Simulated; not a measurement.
# SrTiO3: response to strain, part 2 of 2

SrTiO3 is deformed so: zz strain of +2 %. What stress and forces result, by LAPW, PAW and all-electron datasets made for the crystal?

DFT PBEsol; a database cell (COD). «Crystal datasets» are all-electron PAW datasets made for this crystal. Earlier steps stand in the parts before.

### 4 PAW with frozen cores

Contents of input.yaml:

```yaml
crystal:
  lattice:
    - [3.905, 0.0, 0.0]
    - [0.0, 3.905, 0.0]
    - [0.0, 0.0, 3.9831]
  atoms:
    - { symbol: Sr, position: [0.0, 0.0, 0.0] }
    - { symbol: Ti, position: [0.5, 0.5, 0.5] }
    - { symbol: O, position: [0.0, 0.5, 0.5] }
    - { symbol: O, position: [0.5, 0.0, 0.5] }
    - { symbol: O, position: [0.5, 0.5, 0.0] }
kpoints:
  mp_grid: { grid: [7, 7, 7] }
scf:
  occupations: { method: fermi_dirac, width: 0.05 }
hamiltonian:
  xc: pbesol
  pseudopotentials: { kind: paw }
output:
  forces: true
  stress: true
  eigenvalues: true
  efg: { contact_densities: true }
```

Run with:

```
> dft run input.yaml --threads 2 --pin off --max-ram 8192MiB --backend cpu --events-out ev --progress --plain --runs-dir out
```

The log of the run, cut to the lines that bear on the results:

```text
Sr: output.efg is read without spin–orbit coupling, which moves field gradients at and beside such atoms by some per cent and up to a factor of two; PAW files take it under magnetization.noncollinear and magnetization.spin_orbit
[...]
Pseudopotentials: kind: paw
Pseudopotential: Sr, paw, valence charge 10, recommended cutoff 420 eV (normal)
Pseudopotential: Ti, paw, valence charge 12, recommended cutoff 420 eV (normal)
Pseudopotential: O, paw, valence charge 6, recommended cutoff 420 eV (normal)
Functional definition: PBEsol
[...]
Crystal: 5 atoms, lattice volume = 60.738 Å³
Basis set: ecut = 420 eV, 1197 PW (Γ), exchange–correlation on 54×54×54 points (8 copies of the dense FFT grid, shifted against one another)
Bands: 25, of which v1, the nominal top of the filled ones, is band 20 counted from 1 (19 counted from 0)
Symmetry: 16 space group operations
[...]
--- Stress (GPa, compression-positive) ---
       -3.829014       0.000000       0.000000
        0.000000      -3.829014       0.000000
        0.000000       0.000000      -7.939797
  P = ⅓ Tr σ = -5.1993 GPa (-51.993 kbar)
--- PAW observables at the nuclei: V_zz in 10²¹ V/m², potentials from the cell's mean, atoms counted from 1 ---
  atom   1  Sr V_zz =    +0.286455   η = 0.0000   by run symmetry: allowed
            electrostatic potential = -5512.142825 V   contact ρ = 400378.718610 e/Å³
  atom   2  Ti V_zz =    +1.922485   η = 0.0000   by run symmetry: allowed
            electrostatic potential = -2528.512737 V   contact ρ = 56645.691184 e/Å³
  atom   3  O  V_zz =    +1.012482   η = 0.6662   by run symmetry: allowed
            electrostatic potential = -625.776090 V   contact ρ = 2143.662034 e/Å³
[...]
            electrostatic potential = -625.776090 V   contact ρ = 2143.662034 e/Å³
[...]
            electrostatic potential = -625.789994 V   contact ρ = 2143.574453 e/Å³
--- Band table (eV; the first three rows and the last of 40) ---
[... band rows left out ...]
[...]
```

Wall time 2.6 s (2 threads of Arm Neoverse V2, shared host); peak memory 0.4 GiB.

Read from it: pressure -5.20 GPa; gap on the k mesh 1.85 eV (an odd mesh misses the zone boundary); Vzz Sr1 0.29 (η = 0.00), Ti2 1.92 (η = 0.00), O3 1.01 (η = 0.67), O5 1.84 (η = 0.00) (10²¹ V/m²).

### 5 All-electron PAW on datasets made for the crystal

input.yaml, as its differences from that of step 4:

```diff
@@ -17,3 +17,3 @@
   xc: pbesol
-  pseudopotentials: { kind: paw }
+  pseudopotentials: { kind: all_electron, datasets: crystal }
 output:
```

Run with:

```
> dft run input.yaml --threads 2 --pin off --max-ram 8192MiB --backend cpu --events-out ev --progress --plain --runs-dir out
```

The log of the run:

```text
hamiltonian.pseudopotentials.datasets: crystal makes datasets for this crystal and solves the spheres of its atoms anew in each pass: cutoff 520.0 eV, the density's 2080.0 eV; for an error of 0.50 meV an atom under PBE, 2.5 meV for the cell; an energy difference from a run of another recipe may be off by several times the error for the cell, under r2SCAN by more, where some 0.1 meV an atom stays at smaller errors; O in spheres of 0.900 Å, 6 of its electrons in bands; Ti in spheres of 1.048 Å, 12 of its electrons in bands; Sr in spheres of 1.376 Å, 10 of its electrons in bands
Sr: output.efg is read without spin–orbit coupling, which moves field gradients at and beside such atoms by some per cent and up to a factor of two; PAW files take it under magnetization.noncollinear and magnetization.spin_orbit
[... 2 set-up lines as earlier in the session ...]
Pseudopotential: Sr, paw, valence charge 10, recommended cutoff 520 eV (normal), Koelling and Harmon's equation, gaussian nucleus
Pseudopotential: Ti, paw, valence charge 12, recommended cutoff 520 eV (normal), Koelling and Harmon's equation, gaussian nucleus
Pseudopotential: O, paw, valence charge 6, recommended cutoff 520 eV (normal), Koelling and Harmon's equation, gaussian nucleus
[... 3 set-up lines as earlier in the session ...]
Crystal: 5 atoms, lattice volume = 60.738 Å³
Basis set: ecut = 520 eV, 1639 PW (Γ), exchange–correlation on 60×60×60 points (8 copies of the dense FFT grid, shifted against one another)
Bands: 25, of which v1, the nominal top of the filled ones, is band 20 counted from 1 (19 counted from 0)
[... 2 set-up lines as earlier in the session ...]
k-points: 40 of 343
Non-local potential: Sr, projectors of the file, l = 0: 2, l = 1: 2, l = 2: 2
Non-local potential: Ti, projectors of the file, l = 0: 2, l = 1: 2, l = 2: 2
Non-local potential: O, projectors of the file, l = 0: 1, l = 1: 2
PAW form: soft (Blöchl's): semilocal exchange-correlation on the pseudo side does not see the compensation charge
PAW one-centre angular grid: Sr, 110 points (default); XC on its mesh's 1893 points in the sphere
PAW one-centre angular grid: Ti, 590 points (default); XC on its mesh's 1861 points in the sphere
PAW one-centre angular grid: O, 110 points (default); XC on its mesh's 1909 points in the sphere
Initial density: superposition of atomic densities (neutral atoms: chi_scale 0, normalization atom)
Initial wavefunctions: pseudopotential atomic-orbital guess
[... 1 set-up line as earlier in the session ...]
iter 1 solved again at ethr=5.81e-2 eV; its pass at ethr=1.00e-1 eV (dr2=2.32e1 eV) is discarded
SCF iter   1: F=—  HF=-115814.218822 eV  |F-HF|=—  |Δ(HF+E_count)|=         —  Δρ=1.91e-1  dr2=2.30e1  ethr=5.81e-2  ⟨swp⟩=2.1  Hψ=4955  notcnv=0
preconditioner: auto → Resta (q_TF=auto, 2.545 Å⁻¹)  ε∞=3.3  [insulator: Δε(μ)=5.799 eV  Ē_g=19.186 eV  σ=0.050 eV  W_gap=1.00  n_scr=18 (ndim 8)  ℏωp=29.4 eV  f_vac=0.000  D(μ)=0.00/eV (n_scr^D=0)  ε∞_Penn≈3.3]
SCF iter   2: F=—  HF=-115809.300842 eV  |F-HF|=—  |Δ(HF+E_count)|=    4.92e0  Δρ=9.47e-2  dr2=3.64e0  ethr=5.75e-2  ⟨swp⟩=4.8  Hψ=2809  notcnv=0  defer=3
SCF iter   3: F=—  HF=-115808.750479 eV  |F-HF|=—  |Δ(HF+E_count)|=   5.50e-1  Δρ=3.02e-2  dr2=5.49e-1  ethr=9.11e-3  ⟨swp⟩=3.2  Hψ=2333  notcnv=0  defer=7
SCF iter   4: F=—  HF=-115808.719139 eV  |F-HF|=—  |Δ(HF+E_count)|=   3.13e-2  Δρ=2.69e-2  dr2=5.05e-1  ethr=1.37e-3  ⟨swp⟩=4.2  Hψ=2620  notcnv=0  defer=3
SCF iter   5: F=—  HF=-115808.649098 eV  |F-HF|=—  |Δ(HF+E_count)|=   7.00e-2  Δρ=1.21e-2  dr2=1.10e-1  ethr=1.26e-3  ⟨swp⟩=2.1  Hψ=2380  notcnv=0  defer=6
iter 6 solved again at ethr=1.60e-5 eV; its pass at ethr=2.74e-4 eV (dr2=6.42e-3 eV) is discarded
SCF iter   6: F=—  HF=-115808.635428 eV  |F-HF|=—  |Δ(HF+E_count)|=   1.37e-2  Δρ=3.06e-3  dr2=6.32e-3  ethr=1.60e-5  ⟨swp⟩=2.1  Hψ=6194  notcnv=0  defer=6
SCF iter   7: F=—  HF=-115808.634965 eV  |F-HF|=—  |Δ(HF+E_count)|=   4.62e-4  Δρ=2.16e-3  dr2=3.28e-3  ethr=1.58e-5  ⟨swp⟩=2.5  Hψ=1864  notcnv=0  defer=9
SCF iter   8: F=—  HF=-115808.634477 eV  |F-HF|=—  |Δ(HF+E_count)|=   4.89e-4  Δρ=1.00e-3  dr2=7.39e-4  ethr=8.19e-6  ⟨swp⟩=2.6  Hψ=2321  notcnv=0  defer=4
SCF iter   9: F=—  HF=-115808.634346 eV  |F-HF|=—  |Δ(HF+E_count)|=   1.31e-4  Δρ=1.50e-4  dr2=1.88e-5  ethr=1.85e-6  ⟨swp⟩=2.5  Hψ=1848  notcnv=0  defer=2
SCF iter  10: F=—  HF=-115808.634384 eV  |F-HF|=—  |Δ(HF+E_count)|=   3.85e-5  Δρ=2.04e-5  dr2=2.82e-7  ethr=4.69e-8  ⟨swp⟩=3.7  Hψ=2126  notcnv=0  defer=1
SCF iter  11: F=-115808.634384 eV  HF=-115808.634384 eV  |F-HF|=2.76e-8  |Δ(HF+E_count)|=   4.10e-8  Δρ=7.51e-6  dr2=4.26e-8  ethr=7.05e-10  ⟨swp⟩=3.6  Hψ=2229  notcnv=0  defer=1
SCF 1 converged in 11 iterations: F = -115808.634380 eV  dr2 = 4.26e-8
  Residual-converged pass: ⟨swp⟩=4.0  Hψ=2831  notcnv=0  max |occ|·‖R‖ = 6.5e-6 eV (tolerance 6.7e-6 eV)  dr2=4.17e-8  dr2_onsite=1.21e-8  max |Δocc| = 7.6e-13
SCF converged after 11 iterations
Free energy (F): -115808.634380 eV
Harris-Foulkes:  -115808.634380 eV  (|F-HF|=2.76e-8)
Internal energy: -115808.634380 eV  (E = F + TS)
E sigma→0 (E₀):  -115808.634380 eV
Past the cutoff: the bands carry plane waves up to 1.75 times it, of which those up to 1.5 times it add -0.000564 eV an atom, each by itself; the spheres take 0.000072 eV an atom off the energy for waves past 1.75 times it
By the cutoff:   a pressure is off by up to 0.005 GPa (1.2 times the spheres' own share and the shells' term, over an atom's volume, and 0.004 GPa: a bound that held against runs at twice the plane waves)
Past the cutoffs: a stress includes 0.0028 GPa for waves and charges beyond them, in addition to the slope of what the spheres take
In the spheres:  the bands' charges fall short by 5.1e-7 e at most (sound up to 1e-3)
Fermi energy:    11.437809 eV
--- Per-component energies (eV) ---
  The terms above E_closure are by the made datasets' own strengths, without shells solved beside the bands.
--- Forces (eV/Å), atoms counted from 1 ---
  atom   1  Sr    -0.00000000     0.00000000     0.00000000
  atom   2  Ti     0.00000000    -0.00000000    -0.00000000
  atom   3  O      0.00000000     0.00000000     0.00000000
  atom   4  O      0.00000000    -0.00000000    -0.00000000
  atom   5  O      0.00000000    -0.00000000    -0.00000000
  max |Σ_I F_I| component: 1.16e-28 eV/Å
--- Stress (GPa, compression-positive) ---
       -3.845234       0.000000       0.000000
        0.000000      -3.845234       0.000000
        0.000000       0.000000      -7.941785
  P = ⅓ Tr σ = -5.2108 GPa (-52.108 kbar)
--- PAW observables at the nuclei: V_zz in 10²¹ V/m², potentials from the cell's mean, atoms counted from 1 ---
  atom   1  Sr V_zz =    +0.285004   η = 0.0000   by run symmetry: allowed
            electrostatic potential = -5510.263087 V   contact ρ = 400445.009418 e/Å³
  atom   2  Ti V_zz =    +1.901633   η = 0.0000   by run symmetry: allowed
            electrostatic potential = -2526.903811 V   contact ρ = 56692.672984 e/Å³
  atom   3  O  V_zz =    +0.935452   η = 0.7156   by run symmetry: allowed
            electrostatic potential = -624.991583 V   contact ρ = 2144.182260 e/Å³
  atom   4  O  V_zz =    +0.935452   η = 0.7156   by run symmetry: allowed
            electrostatic potential = -624.991583 V   contact ρ = 2144.182260 e/Å³
  atom   5  O  V_zz =    +1.754484   η = 0.0000   by run symmetry: allowed
            electrostatic potential = -625.013615 V   contact ρ = 2144.095475 e/Å³
--- Band table (eV; the first three rows and the last of 40) ---
  k-point 0: bands = ["-45.6746", "-22.0995", "-22.0460", "-22.0460", "-22.0293", "-6.7445", "-5.7954", "-5.7037", "-4.1336", "-4.1068", "-4.1068", "7.6443", "7.7418", "7.7418", "9.3393", "9.4094", "9.4094", "10.1691", "10.1853", "10.1853", "12.3242", "12.3242"]
  k-point 1: bands = ["-45.6743", "-22.1228", "-22.0456", "-22.0456", "-22.0129", "-6.7689", "-5.7891", "-5.6988", "-4.0994", "-4.0994", "-4.0049", "7.4205", "7.7303", "7.7303", "9.1730", "9.1730", "9.1775", "9.5846", "10.0709", "10.0709", "12.3832", "12.7378"]
  k-point 2: bands = ["-45.6739", "-22.1614", "-22.0446", "-22.0446", "-21.9897", "-6.8672", "-5.7747", "-5.5922", "-4.0824", "-4.0824", "-3.7589", "6.9029", "7.7110", "7.7110", "8.6407", "8.7110", "8.7110", "8.8525", "9.9225", "9.9225", "12.4453", "13.5044"]
  k-point 39: bands = ["-45.6706", "-22.1108", "-22.1098", "-22.0782", "-22.0427", "-5.6094", "-5.4762", "-5.4486", "-4.3291", "-4.3052", "-4.2021", "6.0147", "6.4236", "6.6094", "6.7200", "6.8731", "6.9272", "10.3698", "10.4034", "10.4817", "14.7733", "14.7869"]
```

Run time: 12 s. Hardware: 2 threads of Arm Neoverse V2, shared host; peak memory 0.81 GiB.

In short: pressure -5.21 GPa; gap on the k mesh 1.84 eV (an odd mesh misses the zone boundary); Vzz Sr1 0.29 (η = 0.00), Ti2 1.90 (η = 0.00), O3 0.94 (η = 0.72), O5 1.75 (η = 0.00) (10²¹ V/m²).

### 6 Stress and forces compared

Stress (GPa, compression positive):

```
          method     xx     yy     zz    yz    xz    xy
            LAPW  -3.84  -3.84  -7.94  0.00  0.00  0.00
             PAW  -3.83  -3.83  -7.94  0.00  0.00  0.00
crystal datasets  -3.85  -3.85  -7.94  0.00  0.00  0.00
```

| method | pressure (GPa) | gap on the k mesh (eV) | Vzz Sr1 (10²¹ V/m²) | Vzz Ti2 (10²¹ V/m²) | Vzz O3 (10²¹ V/m²) | SCF cycles, all passes |
| --- | --- | --- | --- | --- | --- | --- |
| LAPW | -5.21 | 1.84 | – | – | – | 12 |
| PAW | -5.20 | 1.85 | 0.29 | 1.92 | 1.01 | 6 |
| crystal datasets | -5.21 | 1.84 | 0.29 | 1.90 | 0.94 | 11 |

### 7 What came out

The summary covers parts 1 to 2.

```
                                 quantity                                              value
                                 pressure  LAPW -5.21, PAW -5.20, crystal datasets -5.21 GPa
largest shear or deviatoric stress (LAPW)                                           2.73 GPa
```

What this shows: The largest part of the stress beyond the pressure is 2.73 GPa in size, in the zz component; the atoms are carried along and not relaxed. No run of the undeformed cell stands beside it, so the pressure holds what the given cell had before the change. PAW: stress within 0.01 GPa of LAPW. Crystal datasets: stress within 0.01 GPa of LAPW.
